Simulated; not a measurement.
# HfO2: random displacements

Aim: for HfO2, compute energies and forces of randomly disturbed cells.

Method: DFT PBE, scalar-relativistic, plane waves, PAW.

## 1. The system as given

It takes space group P4_2/nmc (No. 137, tetragonal). Conventional cell: a = 3.558 Å, b = 3.558 Å, c = 5.172 Å, α = 90.00°, β = 90.00°, γ = 90.00°. Hf (site symmetry -4m2) has 4 O at 2.05 Å in its first shell of neighbours. Around O (site symmetry 2mm) lie 2 Hf at 2.05 Å.

As a file:

```cif
data_structure
_symmetry_space_group_name_H-M 'P4_2/nmc:1'
_symmetry_Int_Tables_number 137
_cell_length_a 3.5580
_cell_length_b 3.5580
_cell_length_c 5.1719
_cell_angle_alpha 90.000
_cell_angle_beta 90.000
_cell_angle_gamma 90.000
_cell_volume 65.47
loop_
_atom_site_label
_atom_site_type_symbol
_atom_site_symmetry_multiplicity
_atom_site_Wyckoff_symbol
_atom_site_fract_x
_atom_site_fract_y
_atom_site_fract_z
_atom_site_occupancy
Hf1 Hf 2 a 0.50000 0.50000 0.50000 1
O1 O 4 d 0.00000 0.50000 0.69721 1
```

It goes back to an entry of the Materials Project, which need not be the stable form.

The cell is taken as given, not relaxed at this level.

## 2. Zero of the scan

Input file input.yaml:

```yaml
crystal:
  lattice:
    - [3.55801933, 0.0, 0.0]
    - [0.0, 3.55801933, 0.0]
    - [0.0, 0.0, 5.17186121]
  atoms:
    - { symbol: Hf, position: [0.5, 0.5, 0.5] }
    - { symbol: Hf, position: [0.0, 0.0, 0.0] }
    - { symbol: O, position: [0.0, 0.5, 0.69720788] }
    - { symbol: O, position: [0.5, 0.0, 0.80279212] }
    - { symbol: O, position: [0.5, 0.0, 0.30279212] }
    - { symbol: O, position: [0.0, 0.5, 0.19720788] }
basis:
  ecutwfc: 420
kpoints:
  mp_grid: { grid: [6, 6, 6] }
hamiltonian:
  xc: pbe
scf:
  occupations: { method: gaussian, width: 0.05 }
output:
  forces: true
  stress: true
  eigenvalues: true
```

On the command line:

```console
dft run input.yaml --threads 2 --pin off --max-ram 5120MiB --backend cpu --events-out ev --progress --plain --runs-dir out
```

The log of the run, shortened:

```text
Warning: RAYON_NUM_THREADS=2 ignored (pool sized by the plan → 2); use --threads N
[...]
Pseudopotentials: kind: paw
Pseudopotential: Hf, paw, valence charge 26, recommended cutoff 420 eV (normal), Hf.paw
Pseudopotential: O, paw, valence charge 6, recommended cutoff 420 eV (normal), O.paw
Functional definition: PBE
[...]
Crystal: 6 atoms, lattice volume = 65.473 Å³
Basis set: ecut = 420 eV, 1277 PW (Γ), exchange–correlation on 48×48×72 points (8 copies of the dense FFT grid, shifted against one another)
Bands: 46, of which v1, the nominal top of the filled ones, is band 38 counted from 1 (37 counted from 0)
Symmetry: 16 space group operations
Space group: P42/nmc (ITA 137), of the structure as read, at distance tolerance 4.0e-5 Å
k-points: 40 of 216
[...]
SCF iter   1: F=—  HF=-33722.957410 eV  |F-HF|=—  |Δ(HF+E_count)|=         —  Δρ=3.41e-3  dr2=1.98e-3  ethr=1.77e-3  ⟨swp⟩=5.8  Hψ=5926  notcnv=0
[...]
SCF iter   7: F=-33722.958730 eV  HF=-33722.958730 eV  |F-HF|=1.16e-7  |Δ(HF+E_count)|=   6.37e-7  Δρ=1.53e-5  dr2=9.51e-8  ethr=1.32e-10  ⟨swp⟩=6.6  Hψ=8411  notcnv=0
[...]
SCF converged after 7 iterations
Free energy (F): -33722.958730 eV
[...]
E sigma→0 (E₀):  -33722.958730 eV
Fermi energy:    17.590761 eV
[...]
--- Forces (eV/Å), atoms counted from 1 ---
  atom   1  Hf     0.00000000     0.00000000    -0.00000000
  atom   2  Hf     0.00000000     0.00000000     0.00000000
  atom   3  O      0.00000000     0.00000000     0.14019308
  atom   4  O      0.00000000     0.00000000    -0.14019308
  atom   5  O      0.00000000     0.00000000    -0.14019308
  atom   6  O      0.00000000     0.00000000     0.14019308
[...]
--- Stress (GPa, compression-positive) ---
       10.315874       0.000000       0.000000
        0.000000      10.315874       0.000000
        0.000000       0.000000       9.397469
  P = ⅓ Tr σ = 10.0097 GPa (100.097 kbar)
--- Band table (eV; the first three rows and the last of 40) ---
[...]
```

Wall time 3.5 s (2 threads of Arm Neoverse V1, shared host); peak memory 0.39 GiB.

The reference gives a free energy of -33722.9587 eV, pressure 10.01 GPa, largest force 0.140 eV/Å and gap on the mesh 4.77 eV.

## 3. Next: random displacements

All atoms are moved at random with no net shift, in some cells together with a random strain.

## 4. At rms move = 0.182 Å

Input file input.yaml:

```yaml
crystal:
  lattice:
    - [3.55801933, 0.0, 0.0]
    - [0.0, 3.55801933, 0.0]
    - [0.0, 0.0, 5.17186121]
  atoms:
    - { symbol: Hf, position: [0.4856098843, 0.4522316979, 0.5255187411] }
    - { symbol: Hf, position: [0.0257319584, 0.0397666631, -0.0124351403] }
    - { symbol: O, position: [0.0136655814, 0.4960176027, 0.6920580976] }
    - { symbol: O, position: [0.5185734458, 0.0540239891, 0.8059978676] }
    - { symbol: O, position: [0.507001012, -0.0037315872, 0.2783006968] }
    - { symbol: O, position: [-0.0505818819, 0.4616916344, 0.2105597372] }
basis:
  ecutwfc: 420
kpoints:
  mp_grid: { grid: [6, 6, 6] }
hamiltonian:
  xc: pbe
scf:
  occupations: { method: gaussian, width: 0.05 }
output:
  forces: true
  stress: true
  eigenvalues: true
```

On the command line:

```console
dft run input.yaml --threads 2 --pin off --max-ram 5120MiB --backend cpu --events-out ev --progress --plain --runs-dir out
```

The log of the run, shortened:

```text
Warning: RAYON_NUM_THREADS=2 ignored (pool sized by the plan → 2); use --threads N
[...]
Pseudopotentials: kind: paw
Pseudopotential: Hf, paw, valence charge 26, recommended cutoff 420 eV (normal), Hf.paw
Pseudopotential: O, paw, valence charge 6, recommended cutoff 420 eV (normal), O.paw
Functional definition: PBE
[...]
Crystal: 6 atoms, lattice volume = 65.473 Å³
Basis set: ecut = 420 eV, 1277 PW (Γ), exchange–correlation on 48×48×72 points (8 copies of the dense FFT grid, shifted against one another)
Bands: 46, of which v1, the nominal top of the filled ones, is band 38 counted from 1 (37 counted from 0)
Symmetry: 1 space group operations
Space group: P1 (ITA 1), of the structure as read, at distance tolerance 4.0e-5 Å
k-points: 112 of 216 (time reversal used)
[...]
SCF iter   1: F=—  HF=-33721.435348 eV  |F-HF|=—  |Δ(HF+E_count)|=         —  Δρ=4.19e-3  dr2=4.68e-3  ethr=1.77e-3  ⟨swp⟩=5.9  Hψ=16939  notcnv=0  defer=4
[...]
SCF iter   8: F=-33721.436723 eV  HF=-33721.436723 eV  |F-HF|=1.57e-8  |Δ(HF+E_count)|=   2.08e-7  Δρ=1.06e-5  dr2=6.08e-8  ethr=1.32e-10  ⟨swp⟩=8.6  Hψ=22339  notcnv=0
[...]
SCF converged after 8 iterations
Free energy (F): -33721.436723 eV
[...]
E sigma→0 (E₀):  -33721.436723 eV
Fermi energy:    18.078418 eV
[...]
--- Forces (eV/Å), atoms counted from 1 ---
  atom   1  Hf     2.60047953     0.89706860    -5.88672197
  atom   2  Hf    -0.71030302    -1.82799378     3.46981705
  atom   3  O     -2.03521554     1.04235066     2.06659425
  atom   4  O      0.15442923    -1.63481959    -1.06543880
  atom   5  O     -1.53567420    -1.20120111     1.93247952
  atom   6  O      1.52627184     2.72452548    -0.51681541
[...]
--- Stress (GPa, compression-positive) ---
       33.716629       0.781930      -7.371999
        0.781931      12.608618       1.504651
       -7.371999       1.504655      13.882462
  P = ⅓ Tr σ = 20.0692 GPa (200.692 kbar)
--- Band table (eV; the first three rows and the last of 112) ---
[...]
```

It took 17 s on 2 threads of Arm Neoverse V1, shared host; peak memory 0.48 GiB.

## 5. rms move = 0.068 Å

Input file input.yaml:

```yaml
crystal:
  lattice:
    - [3.4487926376, -0.0313029348, -0.0316877807]
    - [-0.0313029348, 3.5597759606, -0.0364848024]
    - [-0.046060684, -0.0530335326, 5.0814867701]
  atoms:
    - { symbol: Hf, position: [0.4860061559, 0.5183104709, 0.5044253975] }
    - { symbol: Hf, position: [-0.0010847411, -0.0020428035, 0.0020673913] }
    - { symbol: O, position: [-0.0093246268, 0.4924482919, 0.6941291513] }
    - { symbol: O, position: [0.4967009822, -0.0131247955, 0.8029048196] }
    - { symbol: O, position: [0.5305396411, 0.0126043231, 0.3057818385] }
    - { symbol: O, position: [-0.0028374112, 0.491804513, 0.1906914016] }
basis:
  ecutwfc: 420
kpoints:
  mp_grid: { grid: [6, 6, 6] }
hamiltonian:
  xc: pbe
scf:
  occupations: { method: gaussian, width: 0.05 }
output:
  forces: true
  stress: true
  eigenvalues: true
```

On the command line:

```console
dft run input.yaml --threads 2 --pin off --max-ram 5120MiB --backend cpu --events-out ev --progress --plain --runs-dir out
```

The log of the run, shortened:

```text
[...]
SCF converged after 8 iterations
Free energy (F): -33722.453116 eV
[...]
E sigma→0 (E₀):  -33722.453116 eV
Fermi energy:    18.686007 eV
[...]
--- Forces (eV/Å), atoms counted from 1 ---
  atom   1  Hf     0.07697095     0.05130920    -1.38107230
  atom   2  Hf     0.05975320    -0.54951391     0.49061084
  atom   3  O      0.24019172    -0.21922615     0.96144565
  atom   4  O     -0.21684195     0.19606465    -0.60776384
  atom   5  O     -0.78127537    -0.73097240     0.01915413
  atom   6  O      0.62121068     1.25231031     0.51756953
[...]
--- Stress (GPa, compression-positive) ---
       32.321937       3.134420      -0.485419
        3.134420      21.950055       2.336028
       -0.485419       2.336028      25.529114
  P = ⅓ Tr σ = 26.6004 GPa (266.004 kbar)
--- Band table (eV; the first three rows and the last of 112) ---
[...]
```

It took 16 s on 2 threads of Arm Neoverse V1, shared host; peak memory 0.47 GiB.

## 6. Point rms move = 0.410 Å

Input file input.yaml:

```yaml
crystal:
  lattice:
    - [3.4427512406, -0.0428908486, 0.0723958633]
    - [-0.0428908486, 3.5865235029, 0.1110142022]
    - [0.1052330868, 0.1613678828, 4.9184953124]
  atoms:
    - { symbol: Hf, position: [0.5531537744, 0.4603701116, 0.578357701] }
    - { symbol: Hf, position: [-0.090184754, 0.0255916393, -0.0655562559] }
    - { symbol: O, position: [0.0918530558, 0.4515207716, 0.7524931733] }
    - { symbol: O, position: [0.4287660985, 0.1037686596, 0.8008598355] }
    - { symbol: O, position: [0.4698132507, -0.0396605839, 0.2912965736] }
    - { symbol: O, position: [0.0465985746, 0.4984094018, 0.1425489724] }
basis:
  ecutwfc: 420
kpoints:
  mp_grid: { grid: [6, 6, 6] }
hamiltonian:
  xc: pbe
scf:
  occupations: { method: gaussian, width: 0.05 }
output:
  forces: true
  stress: true
  eigenvalues: true
```

On the command line:

```console
dft run input.yaml --threads 2 --pin off --max-ram 5120MiB --backend cpu --events-out ev --progress --plain --runs-dir out
```

The log of the run, shortened:

```text
Warning: RAYON_NUM_THREADS=2 ignored (pool sized by the plan → 2); use --threads N
[...]
Pseudopotentials: kind: paw
Pseudopotential: Hf, paw, valence charge 26, recommended cutoff 420 eV (normal), Hf.paw
Pseudopotential: O, paw, valence charge 6, recommended cutoff 420 eV (normal), O.paw
Functional definition: PBE
[...]
Crystal: 6 atoms, lattice volume = 60.632 Å³
Basis set: ecut = 420 eV, 1177 PW (Γ), exchange–correlation on 48×48×72 points (8 copies of the dense FFT grid, shifted against one another)
Bands: 46, of which v1, the nominal top of the filled ones, is band 38 counted from 1 (37 counted from 0)
Symmetry: 1 space group operations
Space group: P1 (ITA 1), of the structure as read, at distance tolerance 3.9e-5 Å
k-points: 112 of 216 (time reversal used)
[...]
SCF iter   1: F=—  HF=-33708.598162 eV  |F-HF|=—  |Δ(HF+E_count)|=         —  Δρ=1.41e-2  dr2=8.66e-2  ethr=1.77e-3  ⟨swp⟩=5.8  Hψ=17803  notcnv=0  defer=4
[...]
SCF iter  10: F=-33708.594617 eV  HF=-33708.594617 eV  |F-HF|=9.17e-9  |Δ(HF+E_count)|=   1.12e-7  Δρ=4.67e-6  dr2=1.05e-8  ethr=1.32e-10  ⟨swp⟩=5.5  Hψ=21553  notcnv=0
[...]
SCF converged after 10 iterations
Free energy (F): -33708.594617 eV
[...]
E sigma→0 (E₀):  -33708.594617 eV
Fermi energy:    18.847052 eV
[...]
--- Forces (eV/Å), atoms counted from 1 ---
  atom   1  Hf     7.03093750    10.76817256   -21.32502976
  atom   2  Hf     1.18174742    -8.32533366    16.36991945
  atom   3  O    -11.26804243    11.93600027    -6.27876344
  atom   4  O      3.34555196   -15.68294281     4.61644370
  atom   5  O      1.91411616     1.32931986     2.54574469
  atom   6  O     -2.20434306    -0.02524494     4.07168812
[...]
--- Stress (GPa, compression-positive) ---
      118.701293     -12.544587      -9.116343
      -12.544588      94.581898     -53.218691
       -9.116347     -53.218691      79.216542
  P = ⅓ Tr σ = 97.4999 GPa (974.999 kbar)
--- Band table (eV; the first three rows and the last of 112) ---
[...]
```

It took 22 s on 2 threads of Arm Neoverse V1, shared host; peak memory 0.47 GiB.

## 7. rms move = 0.329 Å

Input file input.yaml:

```yaml
crystal:
  lattice:
    - [3.4406371897, -0.0551194784, 0.015264994]
    - [-0.0551194784, 3.5267576, -0.0330985657]
    - [0.0221888705, -0.0481113711, 5.4185904107]
  atoms:
    - { symbol: Hf, position: [0.5333626961, 0.4742098827, 0.5193115895] }
    - { symbol: Hf, position: [-0.0423360892, 0.0480351434, -0.0841038968] }
    - { symbol: O, position: [-0.0066088437, 0.5164573316, 0.6880943759] }
    - { symbol: O, position: [0.4829482167, -0.0935982855, 0.8768251857] }
    - { symbol: O, position: [0.5392481828, 0.0105454487, 0.3371668069] }
    - { symbol: O, position: [-0.0066141627, 0.5443504792, 0.1627059387] }
basis:
  ecutwfc: 420
kpoints:
  mp_grid: { grid: [6, 6, 6] }
hamiltonian:
  xc: pbe
scf:
  occupations: { method: gaussian, width: 0.05 }
output:
  forces: true
  stress: true
  eigenvalues: true
```

On the command line:

```console
dft run input.yaml --threads 2 --pin off --max-ram 5120MiB --backend cpu --events-out ev --progress --plain --runs-dir out
```

The log of the run, shortened:

```text
Warning: RAYON_NUM_THREADS=2 ignored (pool sized by the plan → 2); use --threads N
[...]
Pseudopotentials: kind: paw
Pseudopotential: Hf, paw, valence charge 26, recommended cutoff 420 eV (normal), Hf.paw
Pseudopotential: O, paw, valence charge 6, recommended cutoff 420 eV (normal), O.paw
Functional definition: PBE
[...]
Crystal: 6 atoms, lattice volume = 65.728 Å³
Basis set: ecut = 420 eV, 1279 PW (Γ), exchange–correlation on 48×48×80 points (8 copies of the dense FFT grid, shifted against one another)
Bands: 46, of which v1, the nominal top of the filled ones, is band 38 counted from 1 (37 counted from 0)
Symmetry: 1 space group operations
Space group: P1 (ITA 1), of the structure as read, at distance tolerance 4.0e-5 Å
k-points: 112 of 216 (time reversal used)
[...]
SCF iter   1: F=—  HF=-33717.483482 eV  |F-HF|=—  |Δ(HF+E_count)|=         —  Δρ=7.22e-3  dr2=3.10e-2  ethr=1.77e-3  ⟨swp⟩=6.0  Hψ=17692  notcnv=0  defer=25
[...]
SCF iter   9: F=-33717.480122 eV  HF=-33717.480122 eV  |F-HF|=3.10e-8  |Δ(HF+E_count)|=   8.68e-8  Δρ=7.88e-6  dr2=3.55e-8  ethr=1.32e-10  ⟨swp⟩=8.7  Hψ=21976  notcnv=0
[...]
SCF converged after 9 iterations
Free energy (F): -33717.480122 eV
[...]
E sigma→0 (E₀):  -33717.480122 eV
Fermi energy:    17.428186 eV
[...]
--- Forces (eV/Å), atoms counted from 1 ---
  atom   1  Hf    -3.78515159     2.82102262    -8.27554961
  atom   2  Hf     6.48452497     3.27658072     9.59949732
  atom   3  O      3.33478967    -0.92408531     0.91301516
  atom   4  O     -5.58145084    -2.49086447    -4.13830990
  atom   5  O     -0.30268360    -1.33898404     2.37011250
  atom   6  O     -0.15008800    -1.34361069    -0.46865230
[...]
--- Stress (GPa, compression-positive) ---
      101.092920       8.855282      15.696395
        8.855282      14.998192       6.305433
       15.696395       6.305433      11.735036
  P = ⅓ Tr σ = 42.6087 GPa (426.087 kbar)
--- Band table (eV; the first three rows and the last of 112) ---
[...]
```

Run time: 19 s. Hardware: 2 threads of Arm Neoverse V1, shared host; peak memory 0.48 GiB.

## 8. At rms move = 0.080 Å

Input file input.yaml:

```yaml
crystal:
  lattice:
    - [3.5840250915, 0.0061314184, 0.0213839171]
    - [0.0061314184, 3.6036699533, -0.0572915624]
    - [0.0310832071, -0.0832777963, 5.2231153952]
  atoms:
    - { symbol: Hf, position: [0.4889279167, 0.5109226275, 0.5010780588] }
    - { symbol: Hf, position: [0.0216877672, 0.0065586662, 0.0035481184] }
    - { symbol: O, position: [0.0119788363, 0.5262563766, 0.6921240712] }
    - { symbol: O, position: [0.4924410825, 4.98565e-05, 0.8065693481] }
    - { symbol: O, position: [0.4996873911, -0.0269610784, 0.3039621013] }
    - { symbol: O, position: [-0.0147229937, 0.4831735515, 0.1927183023] }
basis:
  ecutwfc: 420
kpoints:
  mp_grid: { grid: [6, 6, 6] }
hamiltonian:
  xc: pbe
scf:
  occupations: { method: gaussian, width: 0.05 }
output:
  forces: true
  stress: true
  eigenvalues: true
```

On the command line:

```console
dft run input.yaml --threads 2 --pin off --max-ram 5120MiB --backend cpu --events-out ev --progress --plain --runs-dir out
```

The log of the run, shortened:

```text
[...]
SCF converged after 8 iterations
Free energy (F): -33722.682184 eV
[...]
E sigma→0 (E₀):  -33722.682184 eV
Fermi energy:    16.979671 eV
[...]
--- Forces (eV/Å), atoms counted from 1 ---
  atom   1  Hf     1.23529103    -0.81041204    -0.08120701
  atom   2  Hf    -1.27674918    -1.66660782    -0.09101083
  atom   3  O     -1.58278245    -0.61994134     0.27950601
  atom   4  O      1.66456772     0.44079503    -0.35798828
  atom   5  O     -0.51780119     1.45772431    -0.11476820
  atom   6  O      0.47748977     1.19845349     0.36544134
[...]
--- Stress (GPa, compression-positive) ---
        7.145842      -0.605486      -7.080862
       -0.605486       6.493260       2.308411
       -7.080862       2.308411       6.721827
  P = ⅓ Tr σ = 6.7870 GPa (67.870 kbar)
--- Band table (eV; the first three rows and the last of 112) ---
[...]
```

It took 17 s on 2 threads of Arm Neoverse V1, shared host; peak memory 0.48 GiB.

[end of part 1 of 2]
